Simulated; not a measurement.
**Cu3Pt: a listed cell, distorted in several ways**

How do energy, forces, pressure and gap of Cu3Pt change under further strains and shifts, swapped elements? Each case is one self-consistent run.

Method: DFT PBE, scalar-relativistic, plane waves, PAW.

1 further run of the same task is left out (set aside as unsound or not needed).

## (1) Starting point

The structure is cubic, space group Pm-3m (No. 221). Conventional cell: a = 3.710 Å, b = 3.710 Å, c = 3.710 Å, α = 90.00°, β = 90.00°, γ = 90.00°. Cu (site symmetry 4/mmm) has 4 Pt at 2.62 Å and 8 Cu at 2.62 Å as nearest neighbours. Pt (site symmetry m-3m) has 12 Cu at 2.62 Å as nearest neighbours.

Coordinates:

```cif
data_structure
_symmetry_space_group_name_H-M 'Pm-3m'
_symmetry_Int_Tables_number 221
_cell_length_a 3.7100
_cell_length_b 3.7100
_cell_length_c 3.7100
_cell_angle_alpha 90.000
_cell_angle_beta 90.000
_cell_angle_gamma 90.000
_cell_volume 51.06
loop_
_atom_site_label
_atom_site_type_symbol
_atom_site_symmetry_multiplicity
_atom_site_Wyckoff_symbol
_atom_site_fract_x
_atom_site_fract_y
_atom_site_fract_z
_atom_site_occupancy
Cu1 Cu 3 c 0.00000 0.50000 0.50000 1
Pt1 Pt 1 a 0.00000 0.00000 0.00000 1
```

The structure comes from the Crystallography Open Database.

## (2) A change within a subgroup

Against the listed cell: strain xx, yy, zz, yz, xz, xy = -0.9, -0.9, -0.9, +6.0, +6.0, -6.0 %.

input.yaml

```yaml
crystal:
  lattice:
    - [3.6765358, -0.2226, 0.2226]
    - [-0.2226, 3.6765358, 0.2226]
    - [0.2226, 0.2226, 3.6765358]
  atoms:
    - { symbol: Cu, position: [0.0, 0.5, 0.5] }
    - { symbol: Cu, position: [0.5, 0.0, 0.5] }
    - { symbol: Cu, position: [0.5, 0.5, 0.0] }
    - { symbol: Pt, position: [0.0, 0.0, 0.0] }
basis:
  ecutwfc: 420
kpoints:
  mp_grid: { grid: [12, 12, 12] }
hamiltonian:
  xc: pbe
scf:
  occupations: { method: gaussian, width: 0.1 }
output:
  forces: true
  stress: true
  eigenvalues: true
```

Output, cut to the lines that bear on the results:

```text
Warning: RAYON_NUM_THREADS=1 ignored (pool sized by the plan → 1); use --threads N
[...]
Pseudopotentials: kind: paw
Pseudopotential: Cu, paw, valence charge 19, recommended cutoff 420 eV (normal), Cu.paw
Pseudopotential: Pt, paw, valence charge 18, recommended cutoff 420 eV (normal), Pt.paw
Functional definition: PBE
[...]
Crystal: 4 atoms, lattice volume = 49.127 Å³
Basis set: ecut = 420 eV, 979 PW (Γ), exchange–correlation on 50×50×50 points (8 copies of the dense FFT grid, shifted against one another)
Bands: 45, of which v1, the nominal top of the filled ones, is band 38 counted from 1 (37 counted from 0)
Symmetry: 12 space group operations
Space group: R-3m (ITA 166), of the structure as read, at distance tolerance 3.7e-5 Å
k-points: 189 of 1728
[...]
SCF iter   1: F=—  HF=-32398.350311 eV  |F-HF|=—  |Δ(HF+E_count)|=         —  Δρ=3.09e-3  dr2=3.12e-3  ethr=1.77e-3  ⟨swp⟩=5.5  Hψ=27910  notcnv=0  defer=105
[...]
SCF iter   7: F=-32398.350645 eV  HF=-32398.350645 eV  |F-HF|=1.56e-8  |Δ(HF+E_count)|=   5.55e-8  Δρ=6.33e-6  dr2=2.57e-8  ethr=1.33e-10  ⟨swp⟩=7.7  Hψ=35473  notcnv=0
[...]
SCF converged after 7 iterations
Free energy (F): -32398.350645 eV
[...]
E sigma→0 (E₀):  -32398.347979 eV
Entropy (-TS):   -0.005333 eV (-1.333 meV/atom)
Fermi energy:    19.150475 eV
[...]
--- Forces (eV/Å), atoms counted from 1 ---
  atom   1  Cu     0.00000000     0.00000000     0.00000000
  atom   2  Cu    -0.00000000     0.00000000     0.00000000
  atom   3  Cu     0.00000000    -0.00000000     0.00000000
  atom   4  Pt     0.00000000    -0.00000000    -0.00000000
[...]
--- Stress (GPa, compression-positive) ---
       16.828758      10.491702     -10.491702
       10.491702      16.828758     -10.491702
      -10.491702     -10.491702      16.828758
  P = ⅓ Tr σ = 16.8288 GPa (168.288 kbar)
--- Band table (eV; the first three rows and the last of 189) ---
[...]
```

Run time: 14 s. Hardware: 1 thread of an x86-64 CPU, shared host; peak memory 0.61 GiB.

## (3) A change within a subgroup

What differs from the listed cell: strain xx, yy, zz, yz, xz, xy = +5.4, +4.5, +3.4, +0.8, +0.0, +0.0 %; atoms moved by 0.06 Å root mean square, at most 0.10 Å.

input.yaml

```yaml
crystal:
  lattice:
    - [3.9087076, 0.0, 0.0]
    - [0.0, 3.8770984, 0.0303849]
    - [0.0, 0.0303849, 3.837253]
  atoms:
    - { symbol: Cu, position: [-0.0109003338, 0.5, 0.5] }
    - { symbol: Cu, position: [0.5005683814, 0.0, 0.5] }
    - { symbol: Cu, position: [0.4842651994, 0.5, 0.0] }
    - { symbol: Pt, position: [0.026066753, 0.0, 0.0] }
basis:
  ecutwfc: 420
kpoints:
  mp_grid: { grid: [10, 10, 10] }
hamiltonian:
  xc: pbe
scf:
  occupations: { method: gaussian, width: 0.1 }
output:
  forces: true
  stress: true
  eigenvalues: true
```

Output, cut to the lines that bear on the results:

```text
Warning: RAYON_NUM_THREADS=1 ignored (pool sized by the plan → 1); use --threads N
[...]
Pseudopotentials: kind: paw
Pseudopotential: Cu, paw, valence charge 19, recommended cutoff 420 eV (normal), Cu.paw
Pseudopotential: Pt, paw, valence charge 18, recommended cutoff 420 eV (normal), Pt.paw
Functional definition: PBE
[...]
Crystal: 4 atoms, lattice volume = 58.148 Å³
Basis set: ecut = 420 eV, 1161 PW (Γ), exchange–correlation on 54×54×54 points (8 copies of the dense FFT grid, shifted against one another)
Bands: 45, of which v1, the nominal top of the filled ones, is band 38 counted from 1 (37 counted from 0)
Symmetry: 2 space group operations
Space group: P2 (ITA 3), of the structure as read, at distance tolerance 3.9e-5 Å
k-points: 312 of 1000 (time reversal used)
[...]
SCF iter   1: F=—  HF=-32398.708823 eV  |F-HF|=—  |Δ(HF+E_count)|=         —  Δρ=2.59e-3  dr2=2.04e-3  ethr=1.77e-3  ⟨swp⟩=5.5  Hψ=45279  notcnv=0  defer=154
[...]
SCF iter   7: F=-32398.709467 eV  HF=-32398.709467 eV  |F-HF|=9.06e-8  |Δ(HF+E_count)|=   2.64e-8  Δρ=1.29e-5  dr2=7.39e-8  ethr=1.33e-10  ⟨swp⟩=7.6  Hψ=57281  notcnv=0
[...]
SCF converged after 7 iterations
Free energy (F): -32398.709467 eV
[...]
E sigma→0 (E₀):  -32398.705675 eV
Entropy (-TS):   -0.007582 eV (-1.896 meV/atom)
Fermi energy:    15.229097 eV
[...]
--- Forces (eV/Å), atoms counted from 1 ---
  atom   1  Cu     0.06343196     0.00000000     0.00000000
  atom   2  Cu     0.23719342     0.00000000     0.00000000
  atom   3  Cu     0.44294578     0.00000000     0.00000000
  atom   4  Pt    -0.74357110     0.00000000     0.00000000
[...]
--- Stress (GPa, compression-positive) ---
      -14.076528       0.000000       0.000000
        0.000000     -13.444115      -0.715349
        0.000000      -0.715349     -13.569053
  P = ⅓ Tr σ = -13.6966 GPa (-136.966 kbar)
--- Band table (eV; the first three rows and the last of 312) ---
[...]
```

Run time: 40 s. Hardware: 1 thread of an x86-64 CPU, shared host; peak memory 0.82 GiB.

Sizes of the forces (eV/Å): Cu1 0.06, Cu2 0.24, Cu3 0.44, Pt4 0.74.

## (4) A distortion that keeps the symmetry

What differs from the listed cell: strain xx, yy, zz, yz, xz, xy = +4.4, +4.4, +4.4, +0.0, +0.0, +0.0 %.

input.yaml

```yaml
crystal:
  lattice:
    - [3.8750208, 0.0, 0.0]
    - [0.0, 3.8750208, 0.0]
    - [0.0, 0.0, 3.8750208]
  atoms:
    - { symbol: Cu, position: [0.0, 0.5, 0.5] }
    - { symbol: Cu, position: [0.5, 0.0, 0.5] }
    - { symbol: Cu, position: [0.5, 0.5, 0.0] }
    - { symbol: Pt, position: [0.0, 0.0, 0.0] }
basis:
  ecutwfc: 420
kpoints:
  mp_grid: { grid: [12, 12, 12] }
hamiltonian:
  xc: pbe
scf:
  occupations: { method: gaussian, width: 0.1 }
output:
  forces: true
  stress: true
  eigenvalues: true
```

Output, cut to the lines that bear on the results:

```text
Warning: RAYON_NUM_THREADS=1 ignored (pool sized by the plan → 1); use --threads N
[...]
Pseudopotentials: kind: paw
Pseudopotential: Cu, paw, valence charge 19, recommended cutoff 420 eV (normal), Cu.paw
Pseudopotential: Pt, paw, valence charge 18, recommended cutoff 420 eV (normal), Pt.paw
Functional definition: PBE
[...]
Crystal: 4 atoms, lattice volume = 58.186 Å³
Basis set: ecut = 420 eV, 1141 PW (Γ), exchange–correlation on 54×54×54 points (8 copies of the dense FFT grid, shifted against one another)
Bands: 45, of which v1, the nominal top of the filled ones, is band 38 counted from 1 (37 counted from 0)
Symmetry: 48 space group operations
Space group: Pm-3m (ITA 221), of the structure as read, at distance tolerance 3.9e-5 Å
k-points: 84 of 1728
[...]
SCF iter   1: F=—  HF=-32398.758696 eV  |F-HF|=—  |Δ(HF+E_count)|=         —  Δρ=2.44e-3  dr2=1.80e-3  ethr=1.77e-3  ⟨swp⟩=5.7  Hψ=12306  notcnv=0  defer=43
[...]
SCF iter   7: F=-32398.759313 eV  HF=-32398.759313 eV  |F-HF|=6.17e-9  |Δ(HF+E_count)|=   6.48e-8  Δρ=5.29e-6  dr2=1.90e-8  ethr=1.33e-10  ⟨swp⟩=7.6  Hψ=14985  notcnv=0
[...]
SCF converged after 7 iterations
Free energy (F): -32398.759313 eV
[...]
E sigma→0 (E₀):  -32398.755149 eV
Entropy (-TS):   -0.008328 eV (-2.082 meV/atom)
Fermi energy:    15.214588 eV
[...]
--- Forces (eV/Å), atoms counted from 1 ---
  atom   1  Cu     0.00000000    -0.00000000    -0.00000000
  atom   2  Cu     0.00000000    -0.00000000     0.00000000
  atom   3  Cu     0.00000000     0.00000000     0.00000000
  atom   4  Pt     0.00000000    -0.00000000    -0.00000000
[...]
--- Stress (GPa, compression-positive) ---
      -14.512352       0.000000       0.000000
        0.000000     -14.512352       0.000000
       -0.000000       0.000000     -14.512352
  P = ⅓ Tr σ = -14.5124 GPa (-145.124 kbar)
--- Band table (eV; the first three rows and the last of 84) ---
[...]
```

It took 6.6 s on 1 thread of an x86-64 CPU, shared host; peak memory 0.48 GiB.

## (5) A change within a subgroup

What differs from the listed cell: strain xx, yy, zz, yz, xz, xy = -0.9, -0.9, -0.9, +4.0, -4.0, -4.0 %.

input.yaml, as its differences from that of step 4:

```diff
@@ -2,5 +2,5 @@
   lattice:
-    - [3.8750208, 0.0, 0.0]
-    - [0.0, 3.8750208, 0.0]
-    - [0.0, 0.0, 3.8750208]
+    - [3.6756454, -0.1484, -0.1484]
+    - [-0.1484, 3.6756454, 0.1484]
+    - [-0.1484, 0.1484, 3.6756454]
   atoms:
```

Output, cut to the lines that bear on the results:

```text
Warning: RAYON_NUM_THREADS=1 ignored (pool sized by the plan → 1); use --threads N
[...]
Pseudopotentials: kind: paw
Pseudopotential: Cu, paw, valence charge 19, recommended cutoff 420 eV (normal), Cu.paw
Pseudopotential: Pt, paw, valence charge 18, recommended cutoff 420 eV (normal), Pt.paw
Functional definition: PBE
[...]
Crystal: 4 atoms, lattice volume = 49.423 Å³
Basis set: ecut = 420 eV, 943 PW (Γ), exchange–correlation on 50×50×50 points (8 copies of the dense FFT grid, shifted against one another)
Bands: 45, of which v1, the nominal top of the filled ones, is band 38 counted from 1 (37 counted from 0)
Symmetry: 12 space group operations
Space group: R-3m (ITA 166), of the structure as read, at distance tolerance 3.7e-5 Å
k-points: 189 of 1728
[...]
SCF iter   1: F=—  HF=-32398.705766 eV  |F-HF|=—  |Δ(HF+E_count)|=         —  Δρ=3.45e-3  dr2=3.44e-3  ethr=1.77e-3  ⟨swp⟩=5.4  Hψ=27535  notcnv=0  defer=99
[...]
SCF iter   7: F=-32398.706150 eV  HF=-32398.706150 eV  |F-HF|=1.58e-8  |Δ(HF+E_count)|=   2.10e-8  Δρ=5.82e-6  dr2=2.33e-8  ethr=1.33e-10  ⟨swp⟩=7.6  Hψ=34903  notcnv=0
[...]
SCF converged after 7 iterations
Free energy (F): -32398.706150 eV
[...]
E sigma→0 (E₀):  -32398.702767 eV
Entropy (-TS):   -0.006766 eV (-1.692 meV/atom)
Fermi energy:    18.967715 eV
[...]
--- Forces (eV/Å), atoms counted from 1 ---
  atom   1  Cu     0.00000000     0.00000000     0.00000000
  atom   2  Cu    -0.00000000     0.00000000     0.00000000
  atom   3  Cu     0.00000000     0.00000000     0.00000000
  atom   4  Pt    -0.00000000     0.00000000    -0.00000000
[...]
--- Stress (GPa, compression-positive) ---
       12.301367       8.992106       8.992106
        8.992106      12.301367      -8.992106
        8.992106      -8.992106      12.301367
  P = ⅓ Tr σ = 12.3014 GPa (123.014 kbar)
--- Band table (eV; the first three rows and the last of 189) ---
[...]
```

Wall time 13 s (1 thread of an x86-64 CPU, shared host); peak memory 0.61 GiB.

## (6) One element swapped, cell strained: Cu → V, first probe

The change: V takes all sites of Cu, and lengths are scaled by 1.071 as a first guess of the size; strain xx, yy, zz, yz, xz, xy = -3.2, -3.2, -3.2, +0.0, +0.0, +0.0 %.

input.yaml

```yaml
crystal:
  lattice:
    - [3.8445028282, 0.0, 0.0]
    - [0.0, 3.8445028282, 0.0]
    - [0.0, 0.0, 3.8445028282]
  atoms:
    - { symbol: V, position: [0.0, 0.5, 0.5], spin: 2.0 }
    - { symbol: V, position: [0.5, 0.0, 0.5], spin: 2.0 }
    - { symbol: V, position: [0.5, 0.5, 0.0], spin: 2.0 }
    - { symbol: Pt, position: [0.0, 0.0, 0.0] }
basis:
  ecutwfc: 420
kpoints:
  mp_grid: { grid: [6, 6, 6] }
hamiltonian:
  xc: pbe
scf:
  occupations: { method: gaussian, width: 0.1 }
  lower_state_search: "off"
output:
  forces: true
  stress: true
  eigenvalues: true
  populations: true
magnetization:
  spin_polarized: true
```

Output, cut to the lines that bear on the results:

```text
[...]
SCF converged after 18 iterations
Magnetization: 0.0000 μB (28.5000 up, 28.5000 down)
Absolute magnetization: 0.0000 μB (∫|ρ↑−ρ↓|, with the PAW one-centre terms)
Spin contamination: 0.0000 ħ² per cell (⟨S²⟩ above its minimum at these occupations)
Per-site moments (μB) at R_I (Å): [(1.0690831255329983e-5, 1.1213705332958208), (1.0690831255215961e-5, 1.1213705332958208), (1.0690831255332984e-5, 1.1213705332958208), (3.366217761455827e-7, 1.1213705332958208)]
Free energy (F): -21261.240642 eV
[...]
E sigma→0 (E₀):  -21261.224440 eV
Entropy (-TS):   -0.032404 eV (-8.101 meV/atom)
Fermi energy:    18.201588 eV
[...]
--- Forces (eV/Å), atoms counted from 1 ---
  atom   1  V      0.00000000     0.00000000     0.00000000
  atom   2  V      0.00000000    -0.00000000     0.00000000
  atom   3  V      0.00000000    -0.00000000     0.00000000
  atom   4  Pt    -0.00000000     0.00000000     0.00000000
[...]
--- Stress (GPa, compression-positive) ---
       -2.600298       0.000000       0.000000
        0.000000      -2.600298       0.000000
        0.000000       0.000000      -2.600298
  P = ⅓ Tr σ = -2.6003 GPa (-26.003 kbar)
--- Band table (eV; the first three rows and the last of 40) ---
[...]
--- Löwdin populations: 4 sites ---
  site symbol       q [e]    m [muB]
     0      V     12.8133     0.0000
     1      V     12.8133     0.0000
     2      V     12.8133     0.0000
     3     Pt     17.8780    -0.0000
  spilling = 0.011964 (of n_electrons = 57.000000)
```

It took 6.7 s on 1 thread of an x86-64 CPU, shared host; peak memory 0.42 GiB.

Per atom:

| atom | Löwdin electrons |
| --- | --- |
| V1 | 12.81 |
| V2 | 12.81 |
| V3 | 12.81 |
| Pt4 | 17.88 |

The Löwdin counts miss 0.68 of the 57 electrons, which the atomic orbitals do not span, so they are no charges.

## (7) One element swapped, cell strained: Cu → V

input.yaml

```yaml
crystal:
  lattice:
    - [3.8445028282, 0.0, 0.0]
    - [0.0, 3.8445028282, 0.0]
    - [0.0, 0.0, 3.8445028282]
  atoms:
    - { symbol: V, position: [0.0, 0.5, 0.5] }
    - { symbol: V, position: [0.5, 0.0, 0.5] }
    - { symbol: V, position: [0.5, 0.5, 0.0] }
    - { symbol: Pt, position: [0.0, 0.0, 0.0] }
basis:
  ecutwfc: 420
kpoints:
  mp_grid: { grid: [12, 12, 12] }
hamiltonian:
  xc: pbe
scf:
  occupations: { method: gaussian, width: 0.1 }
output:
  forces: true
  stress: true
  eigenvalues: true
  populations: true
```

Output, cut to the lines that bear on the results:

```text
Warning: RAYON_NUM_THREADS=1 ignored (pool sized by the plan → 1); use --threads N
[...]
Pseudopotentials: kind: paw
Pseudopotential: V, paw, valence charge 13, recommended cutoff 420 eV (normal), V.paw
Pseudopotential: Pt, paw, valence charge 18, recommended cutoff 420 eV (normal), Pt.paw
Functional definition: PBE
[...]
Crystal: 4 atoms, lattice volume = 56.823 Å³
Basis set: ecut = 420 eV, 1141 PW (Γ), exchange–correlation on 54×54×54 points (8 copies of the dense FFT grid, shifted against one another)
Bands: 35, of which v1, the nominal top of the filled ones, is band 29 counted from 1 (28 counted from 0)
Symmetry: 48 space group operations
Space group: Pm-3m (ITA 221), of the structure as read, at distance tolerance 3.8e-5 Å
k-points: 84 of 1728
[...]
SCF iter   1: F=—  HF=-21261.234919 eV  |F-HF|=—  |Δ(HF+E_count)|=         —  Δρ=6.26e-3  dr2=1.60e-2  ethr=1.77e-3  ⟨swp⟩=3.7  Hψ=9049  notcnv=0
[...]
SCF converged after 6 iterations
Free energy (F): -21261.230879 eV
[...]
E sigma→0 (E₀):  -21261.213241 eV
Entropy (-TS):   -0.035276 eV (-8.819 meV/atom)
Fermi energy:    18.222798 eV
[...]
--- Forces (eV/Å), atoms counted from 1 ---
  atom   1  V      0.00000000    -0.00000000     0.00000000
  atom   2  V     -0.00000000    -0.00000000     0.00000000
  atom   3  V     -0.00000000    -0.00000000     0.00000000
  atom   4  Pt     0.00000000    -0.00000000    -0.00000000
[...]
--- Stress (GPa, compression-positive) ---
       -2.327649      -0.000000       0.000000
       -0.000000      -2.327649       0.000000
        0.000000       0.000000      -2.327649
  P = ⅓ Tr σ = -2.3276 GPa (-23.276 kbar)
--- Band table (eV; the first three rows and the last of 84) ---
[...]
--- Löwdin populations: 4 sites ---
  site symbol       q [e]
     0      V     12.8115
     1      V     12.8115
     2      V     12.8115
     3     Pt     17.8821
  spilling = 0.011991 (of n_electrons = 57.000000)
```

It took 6.4 s on 1 thread of an x86-64 CPU, shared host; peak memory 0.47 GiB.

Site by site:

| atom | Löwdin electrons |
| --- | --- |
| V1 | 12.81 |
| V2 | 12.81 |
| V3 | 12.81 |
| Pt4 | 17.88 |

The Löwdin counts miss 0.68 of the 57 electrons, which the atomic orbitals do not span, so they are no charges.

## (8) Results

```
step                                        case  energy (meV/atom)  pressure (GPa)  largest force (eV/Å)  gap on the mesh (eV)
   2                  a change within a subgroup               +0.0            16.8                  0.00                  0.00
   3                  a change within a subgroup             -89.4*           -13.7                  0.74                  0.00
   4        a distortion that keeps the symmetry             -101.8           -14.5                  0.00                  0.00
   5                  a change within a subgroup              -88.7            12.3                  0.00                  0.00
   7  one element swapped, cell strained: Cu → V                n/a            -2.3                  0.00                  0.00
```

Energies are counted from step 2, with the smearing taken to zero; a star marks another k mesh, which can shift energies by itself, so starred rows don't rank against the others. Other atoms or functionals have another zero of energy (n/a). A gap of 0.00 means none on the mesh at this level.

In words: Among the distorted cells of the listed formula and level the largest force, 0.74 eV/Å, acts on Pt4 in step 3. The pressure is 16.8 GPa in the smallest cell and -14.5 GPa in the largest; between them shape and moved atoms count too. The distorted cells of the listed formula and level show no gap on the mesh. Spin-orbit coupling is left out for Pt.
